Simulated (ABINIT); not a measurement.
# ZrB (Fm-3m) in ABINIT: convergence with tolvrs

Aim: find how far tolvrs must go before the results for ZrB settle, at RPBE. This setting moves, with any that are tied to it; all else stays.

All numbers are computed with ABINIT 10.8.3 (patched build); they aren't measurements. Logs are shortened: lines on timing, memory, paths and dates and some standing lists are left out, and cuts for length are marked. The log counts tension as positive stress, the text compression.

## 1. The crystal as given

The structure is cubic, space group Fm-3m (No. 225). Conventional cell: a = 4.650 Å, b = 4.650 Å, c = 4.650 Å, α = 90.00°, β = 90.00°, γ = 90.00°. Zr (site symmetry m-3m) has 6 B at 2.33 Å as nearest neighbours. Around B (site symmetry m-3m) lie 6 Zr at 2.33 Å.

## 2. With tolvrs 0.01

Contents of run.abi:

```
# Pseudopotentials
pp_dirpath "./"
pseudos "Zr.upf, B.upf"

# Structure
acell 3*1.0 Angstrom
rprim
     0.0000000000     2.3250000000     2.3250000000
     2.3250000000     0.0000000000     2.3250000000
     2.3250000000     2.3250000000     0.0000000000
ntypat 2
znucl 40 5
natom 2
typat 1 2
xred
     0.0000000000     0.0000000000     0.0000000000
     0.5000000000     0.5000000000     0.5000000000

# Plane-wave basis
ecut 38.0

# k points
kptopt 1
ngkpt 10 10 10
nshiftk 1
shiftk 0.0 0.0 0.0

# Exchange and correlation
ixc 15

# Bands and occupations
nband 12
occopt 4
tsmear 0.1 eV

# SCF cycle
nstep 100
tolvrs 0.01

# Output
iomode 3
prtwf 0
prtden 0
prteig 0
prtebands 0
enunit 2
```

Potentials or basis: PseudoDojo NC SR PBE v0.5 standard.

Started as:

```console
$ abinit run.abi > log 2>&1
```

run.abo:

```text
.Version 10.8.3 of ABINIT
 Symmetries : space group Fm -3 m (#225); Bravais cF (face-center cubic)
================================================================================
 Values of the parameters that define the memory need of the present run
     intxc =       0    ionmov =       0      iscf =       7    lmnmax =       6
     lnmax =       6     mgfft =      36  mpssoang =       3    mqgrid =    3001
     natom =       2  nloc_mem =       1    nspden =       1   nspinor =       1
    nsppol =       1      nsym =      48    n1xccc =    2501    ntypat =       2
    occopt =       4   xclevel =       2
       mpw =        1916          nfft =       46656          nkpt =          47
================================================================================
================================================================================

--------------------------------------------------------------------------------
------------- Echo of variables that govern the present computation ------------
--------------------------------------------------------------------------------
 -outvars: echo values of preprocessed input variables --------
            acell      1.8897261259E+00  1.8897261259E+00  1.8897261259E+00 Bohr
              amu      9.12240000E+01  1.08110000E+01
             ecut      3.80000000E+01 Hartree
           enunit           2
              ixc          15
         kptrlatt       10    0    0      0   10    0      0    0   10
          kptrlen      6.21350744E+01
            natom           2
            nband          12
            ngfft          36      36      36
             nkpt          47
            nstep         100
             nsym          48
           ntypat           2
           occopt           4
           prtden           0
        prtebands           0
           prteig           0
            prtwf           0
            rprim      0.0000000000E+00  2.3250000000E+00  2.3250000000E+00
                       2.3250000000E+00  0.0000000000E+00  2.3250000000E+00
                       2.3250000000E+00  2.3250000000E+00  0.0000000000E+00
          spgroup         225
           tolvrs      1.00000000E-02
           tsmear      3.67493222E-03 Hartree
            typat      1  2
           xangst      0.0000000000E+00  0.0000000000E+00  0.0000000000E+00
                       2.3250000000E+00  2.3250000000E+00  2.3250000000E+00
            xcart      0.0000000000E+00  0.0000000000E+00  0.0000000000E+00
                       4.3936132427E+00  4.3936132427E+00  4.3936132427E+00
             xred      0.0000000000E+00  0.0000000000E+00  0.0000000000E+00
                       5.0000000000E-01  5.0000000000E-01  5.0000000000E-01
            znucl       40.00000    5.00000

================================================================================

 chkinp: Checking input parameters for consistency.

================================================================================
== DATASET  1 ==================================================================
[... 87 lines left out ...]
    1        2.00000          8.49421543
    2        2.00000          2.57374092
================================================================================

 ----iterations are completed or convergence reached----

 Mean square residual over all n,k,spin=   43.531E-06; max=  65.332E-04
 reduced coordinates (array xred) for    2 atoms
       0.000000000000      0.000000000000      0.000000000000
       0.500000000000      0.500000000000      0.500000000000
 rms dE/dt=  0.0000E+00; max dE/dt=  0.0000E+00; dE/dt below (all hartree)
    1       0.000000000000      0.000000000000      0.000000000000
    2       0.000000000000      0.000000000000      0.000000000000

 cartesian coordinates (angstrom) at end:
    1      0.00000000000000     0.00000000000000     0.00000000000000
    2      2.32500000000000     2.32500000000000     2.32500000000000

 cartesian forces (hartree/bohr) at end:
    1     -0.00000000000000    -0.00000000000000    -0.00000000000000
    2     -0.00000000000000    -0.00000000000000    -0.00000000000000
 frms,max,avg= 0.0000000E+00 0.0000000E+00   0.000E+00  0.000E+00  0.000E+00 h/b

 cartesian forces (eV/Angstrom) at end:
    1     -0.00000000000000    -0.00000000000000    -0.00000000000000
    2     -0.00000000000000    -0.00000000000000    -0.00000000000000
 frms,max,avg= 0.0000000E+00 0.0000000E+00   0.000E+00  0.000E+00  0.000E+00 e/A
 length scales=  1.889726125908  1.889726125908  1.889726125908 bohr
              =  1.000000000000  1.000000000000  1.000000000000 angstroms
 Fermi (or HOMO) energy (hartree) =   0.40965   Average Vxc (hartree)=  -0.45526
 Eigenvalues (hartree) for nkpt=  47  k points:
 kpt#   1, nband= 12, wtk=  0.00100, kpt=  0.0000  0.0000  0.0000 (reduced coord)
  -1.31190   -0.49344   -0.49344   -0.49344    0.10314    0.48153    0.48153    0.48153
   0.54644    0.54685    0.54967    0.54967
      occupation numbers for kpt#   1
   2.00000    2.00000    2.00000    2.00000    2.00000    0.00000    0.00000    0.00000
   0.00000    0.00000    0.00000    0.00000
 prteigrs : prtvol=0 or 1, do not print more k-points.

 Fermi (or HOMO) energy (eV) =  11.14727   Average Vxc (eV)= -12.38836
 Eigenvalues (   eV  ) for nkpt=  47  k points:
 kpt#   1, nband= 12, wtk=  0.00100, kpt=  0.0000  0.0000  0.0000 (reduced coord)
 -35.69862  -13.42732  -13.42732  -13.42732    2.80655   13.10319   13.10319   13.10323
  14.86937   14.88043   14.95727   14.95727
 prteigrs : prtvol=0 or 1, do not print more k-points.

--- !EnergyTerms
iteration_state     : {dtset: 1, }
comment             : Components of total free energy in Hartree
kinetic             :  1.66794407823948E+01
hartree             :  6.24937008276852E+00
xc                  : -1.13663563355339E+01
Ewald energy        : -4.43794561536561E+01
psp_core            :  1.96199574423755E+00
local_psp           : -2.81914197830471E+01
non_local_psp       :  5.45514896488553E+00
internal            : -5.35912766979507E+01
'-kT*entropy'       : -4.97283057885005E-05
total_energy        : -5.35913264262565E+01
total_energy_eV     : -1.45829428281932E+03
band_energy         : -3.44233261495310E+00
...

 Cartesian components of stress tensor (hartree/bohr^3)
  sigma(1 1)= -1.25251569E-03  sigma(3 2)=  0.00000000E+00
  sigma(2 2)= -1.25251569E-03  sigma(3 1)=  0.00000000E+00
  sigma(3 3)= -1.25251569E-03  sigma(2 1)=  0.00000000E+00

-Cartesian components of stress tensor (GPa)         [Pressure=  3.6850E+01 GPa]
- sigma(1 1)= -3.68502840E+01  sigma(3 2)=  0.00000000E+00
- sigma(2 2)= -3.68502840E+01  sigma(3 1)=  0.00000000E+00
- sigma(3 3)= -3.68502840E+01  sigma(2 1)=  0.00000000E+00

== END DATASET(S) ==============================================================
================================================================================

 -outvars: echo values of variables after computation  --------
            acell      1.8897261259E+00  1.8897261259E+00  1.8897261259E+00 Bohr
           etotal     -5.3591326426E+01
            fcart     -0.0000000000E+00 -0.0000000000E+00 -0.0000000000E+00
                      -0.0000000000E+00 -0.0000000000E+00 -0.0000000000E+00
            rprim      0.0000000000E+00  2.3250000000E+00  2.3250000000E+00
                       2.3250000000E+00  0.0000000000E+00  2.3250000000E+00
                       2.3250000000E+00  2.3250000000E+00  0.0000000000E+00
           strten     -1.2525156936E-03 -1.2525156936E-03 -1.2525156936E-03
                       0.0000000000E+00  0.0000000000E+00  0.0000000000E+00
           xangst      0.0000000000E+00  0.0000000000E+00  0.0000000000E+00
                       2.3250000000E+00  2.3250000000E+00  2.3250000000E+00
             xred      0.0000000000E+00  0.0000000000E+00  0.0000000000E+00
                       5.0000000000E-01  5.0000000000E-01  5.0000000000E-01
 Calculation completed.
```

It took 17 s on 1 thread of Arm Neoverse V1, shared host; peak memory 0.08 GiB.

What came out:

```
Free energy                                           : -1458.2943 eV
Pressure                                              : 36.9 GPa
Band gap on the k mesh                                : none (metal or under the smearing width)
Valence electrons inside the program's atomic spheres : Zr 8.49; B 2.57
```

## 3. With tolvrs 0.001

Changes to run.abi since step 2:

```diff
@@ -37,3 +37,3 @@
 nstep 100
-tolvrs 0.01
+tolvrs 0.001
```

Potentials or basis: PseudoDojo NC SR PBE v0.5 standard.

Started as:

```console
$ abinit run.abi > log 2>&1
```

Run time: 20 s. Hardware: 1 thread of Arm Neoverse V1, shared host; peak memory 0.08 GiB.

Results (log left out):

```yaml
Free_energy: -1458.2943 eV
Pressure: 36.9 GPa
Band_gap_on_the_k_mesh: none (metal or under the smearing width)
Valence_electrons_inside_the_program's_atomic_spheres: Zr 8.49; B 2.58
```

## 4. With tolvrs 0.0001

Changes to run.abi since step 3:

```diff
@@ -37,3 +37,3 @@
 nstep 100
-tolvrs 0.001
+tolvrs 0.0001
```

Started as:

```console
$ abinit run.abi > log 2>&1
```

Run time: 23 s. Hardware: 1 thread of Arm Neoverse V1, shared host; peak memory 0.08 GiB.

Results (log left out):

* Free energy: -1458.2943 eV
* Pressure: 36.9 GPa
* Band gap on the k mesh: none (metal or under the smearing width)
* Valence electrons inside the program's atomic spheres: Zr 8.49; B 2.58

## 5. With tolvrs 1e-05

Changes to run.abi since step 4:

```diff
@@ -37,3 +37,3 @@
 nstep 100
-tolvrs 0.0001
+tolvrs 1.0e-5
```

Started as:

```console
$ abinit run.abi > log 2>&1
```

Wall time 23 s (1 thread of Arm Neoverse V1, shared host); peak memory 0.08 GiB.

The run converged. Its results:

| Item | Value |
| --- | --- |
| Free energy | -1458.2943 eV |
| Pressure | 36.9 GPa |
| Band gap on the k mesh | none (metal or under the smearing width) |
| Valence electrons inside the program's atomic spheres | Zr 8.49; B 2.58 |

## 6. With tolvrs 1e-06

Changes to run.abi since step 5:

```diff
@@ -37,3 +37,3 @@
 nstep 100
-tolvrs 1.0e-5
+tolvrs 1.0e-6
```

Potentials or basis: PseudoDojo NC SR PBE v0.5 standard.

Started as:

```console
$ abinit run.abi > log 2>&1
```

Wall time 25 s (1 thread of Arm Neoverse V1, shared host); peak memory 0.08 GiB.

Results (log left out):

- Free energy: -1458.2943 eV
- Pressure: 36.9 GPa
- Band gap on the k mesh: none (metal or under the smearing width)
- Valence electrons inside the program's atomic spheres: Zr 8.49; B 2.58

## 7. With tolvrs 1e-08

Changes to run.abi since step 6:

```diff
@@ -37,3 +37,3 @@
 nstep 100
-tolvrs 1.0e-6
+tolvrs 1.0e-8
```

Started as:

```console
$ abinit run.abi > log 2>&1
```

Run time: 28 s. Hardware: 1 thread of Arm Neoverse V1, shared host; peak memory 0.08 GiB.

It converged, with:

| Property | Result |
| --- | --- |
| Free energy | -1458.2943 eV |
| Pressure | 36.9 GPa |
| Band gap on the k mesh | none (metal or under the smearing width) |
| Valence electrons inside the program's atomic spheres | Zr 8.49; B 2.58 |

## 8. With tolvrs 1e-10

Changes to run.abi since step 7:

```diff
@@ -37,3 +37,3 @@
 nstep 100
-tolvrs 1.0e-8
+tolvrs 1.0e-10
```

Started as:

```console
$ abinit run.abi > log 2>&1
```

Run time: 28 s. Hardware: 1 thread of Arm Neoverse V1, shared host; peak memory 0.08 GiB.

The run converged. Its results:

| Item | Value |
| --- | --- |
| Free energy | -1458.2943 eV |
| Pressure | 36.9 GPa |
| Band gap on the k mesh | none (metal or under the smearing width) |
| Valence electrons inside the program's atomic spheres | Zr 8.49; B 2.58 |

## 9. With tolvrs 1e-13

Changes to run.abi since step 8:

```diff
@@ -37,3 +37,3 @@
 nstep 100
-tolvrs 1.0e-10
+tolvrs 1.0e-13
```

Potentials or basis: PseudoDojo NC SR PBE v0.5 standard.

Started as:

```console
$ abinit run.abi > log 2>&1
```

Run time: 36 s. Hardware: 1 thread of Arm Neoverse V1, shared host; peak memory 0.08 GiB.

It converged, with:

| Item | Value |
| --- | --- |
| Free energy | -1458.2943 eV |
| Pressure | 36.9 GPa |
| Band gap on the k mesh | none (metal or under the smearing width) |
| Valence electrons inside the program's atomic spheres | Zr 8.49; B 2.58 |

## 10. Result

```csv
tolvrs,energy less the tightest run (meV/atom),SCF cycles,CPU time (s),peak memory (GiB)
0.01,0.02,4,17,0.08
0.001,0.00,5,20,0.08
0.0001,0.00,6,23,0.08
1e-05,0.00,6,23,0.08
1e-06,0.00,7,25,0.08
1e-08,0.00,8,28,0.08
1e-10,0.00,8,28,0.08
1e-13,0.00,11,36,0.08
```

Against the tightest run, the energy stays within 1 meV/atom from 0.01 on. The tightest run that finished is the yardstick and may itself not be fully converged.

Caveats: the pressure on the cell as given is tens of GPa; the potentials were made for another functional, which shifts forces and pressure.
